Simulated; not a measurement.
A first try at a convergence test of the plane-wave cutoff of SnI3, space group Pm-3m, using the DFT code, driven from Python.

Script `ecut.py`:
```python
'''Cutoff test for SnI3.'''

from dataclasses import dataclass

import dft
import matplotlib.pyplot as plt


@dataclass(frozen=True)
class Settings:
    functional: str = 'r2scan'
    smearing: str = 'fixed'
    tolerance: float = 1e-09
    max_scf: int = 90


cfg = Settings()

cell = (
    dft.Lattice.of((6.015188, 0.0, 0.0), (0.0, 6.015188, 0.0), (0.0, 0.0, 6.015188))
    .atom('Sn', (0.0, 0.0, 0.0))
    .atom('I', (0.5, 0.0, 0.0))
    .atom('I', (0.0, 0.0, 0.5))
    .atom('I', (0.0, 0.5, 0.0))
)

calculation = (
    cell.calculation()
    .functional(cfg.functional)
    .kpoints(4, center='gamma')
    .occupations(cfg.smearing)
    .scf(tolerance=cfg.tolerance, max_iterations=cfg.max_scf)
)

rows = []
for value in [250, 300, 350, 400, 450]:
    report = calculation.basis(value).run().report
    rows.append((value, report['free_energy_ev'] / len(report['lattice']['sites']), report['n_iterations'], report['n_pw']))

print(' cutoff (eV)   F/atom (eV)    iterations   plane waves')
for row in rows:
    print(f'{str(row[0]):>12s}  {row[1]:12.5f}  {row[2]:12d}  {row[3]:12d}')

# differences from the last row
for row in rows[:-1]:
    shift = 1000 * (row[1] - rows[-1][1])
    print(f'{row[0]}: {shift:+.2f} meV/atom' + ('  (within 1 meV)' if abs(shift) < 1 else ''))
plt.figure(figsize=(4.5, 3))
plt.plot([str(row[0]) for row in rows], [1000 * (row[1] - rows[-1][1]) for row in rows], 'o-')
plt.xlabel('cutoff (eV)')
plt.ylabel('F - F(last) (meV/atom)')
plt.tight_layout()
plt.savefig('ecut.png', dpi=100)
```

Output of `python ecut.py`:
```text
Traceback (most recent call last):
  File "ecut.py", line 37, in <module>
    report = calculation.basis(value).run().report
             ~~~~~~~~~~~~~~~~~~~~~~~~~~~~^^
  ...
dft.RefusalError: inconsistent input (scf.occupations.method, magnetization): a σ = 0 step fill (method: fixed, or a smearing width below the step floor) cannot realise an odd electron count (65) without a locked total moment — the per-k integer fill puts the same N_el/2 bands in each spin channel; set magnetization.spin_polarized: true with magnetization.spin_locking.lock_magnetization: hard and an odd magnetization.initial_magnetization (the unpaired electron then fills one channel), or use a smearing method with a finite width, such as fermi_dirac
```
(Library frames cut from the traceback.)

Find the fault and give the corrected script.

The fault: fixed occupations with an odd electron count and no spin, which leaves one band half filled. The correction:

```diff
--- before
+++ after
@@ -11,3 +11,4 @@
     functional: str = 'r2scan'
-    smearing: str = 'fixed'
+    smearing: str = 'methfessel_paxton'
+    width_ev: float = 0.1
     tolerance: float = 1e-09
@@ -30,3 +31,3 @@
     .kpoints(4, center='gamma')
-    .occupations(cfg.smearing)
+    .occupations(cfg.smearing, width=cfg.width_ev)
     .scf(tolerance=cfg.tolerance, max_iterations=cfg.max_scf)
```

After the fix:

```console
$ python ecut.py
DeckWarning: basis.ecutwfc = 250 eV is below the records' recommended 500 eV, and the density's cutoff is lower with it unless basis.ecutrho_ratio is high enough to keep the records' density cutoff: compare with a run at a higher cutoff
DeckWarning: basis.ecutwfc = 300 eV is below the records' recommended 500 eV, and the density's cutoff is lower with it unless basis.ecutrho_ratio is high enough to keep the records' density cutoff: compare with a run at a higher cutoff
DeckWarning: basis.ecutwfc = 350 eV is below the records' recommended 500 eV, and the density's cutoff is lower with it unless basis.ecutrho_ratio is high enough to keep the records' density cutoff: compare with a run at a higher cutoff
DeckWarning: basis.ecutwfc = 400 eV is below the records' recommended 500 eV, and the density's cutoff is lower with it unless basis.ecutrho_ratio is high enough to keep the records' density cutoff: compare with a run at a higher cutoff
DeckWarning: basis.ecutwfc = 450 eV is below the records' recommended 500 eV, and the density's cutoff is lower with it unless basis.ecutrho_ratio is high enough to keep the records' density cutoff: compare with a run at a higher cutoff
 cutoff (eV)   F/atom (eV)    iterations   plane waves
         250   -7155.00469             8          1935
         300   -7155.86372             8          2553
         350   -7155.93568             8          3239
         400   -7155.93944             8          3911
         450   -7155.94098             8          4729
250: +936.29 meV/atom
300: +77.26 meV/atom
350: +5.30 meV/atom
400: +1.54 meV/atom
```
(Warnings from the package without file and line.)

Reading the output:
- The cell holds an odd number of electrons and is run without spin, so a magnetic state may lie lower.
- The mesh is modest for a metal, so energies can be off by several to tens of meV an atom and pressures by half a GPa or more; differences at equal mesh fare better.
- This cell is a computed structure, which may not be the phase found in nature.
- Shifts are counted from the last row, which is itself no proven limit.
- Wall time of the script: 28 s on 1 thread of Arm Neoverse V2, with other jobs on the host, peak memory 0.84 GiB.
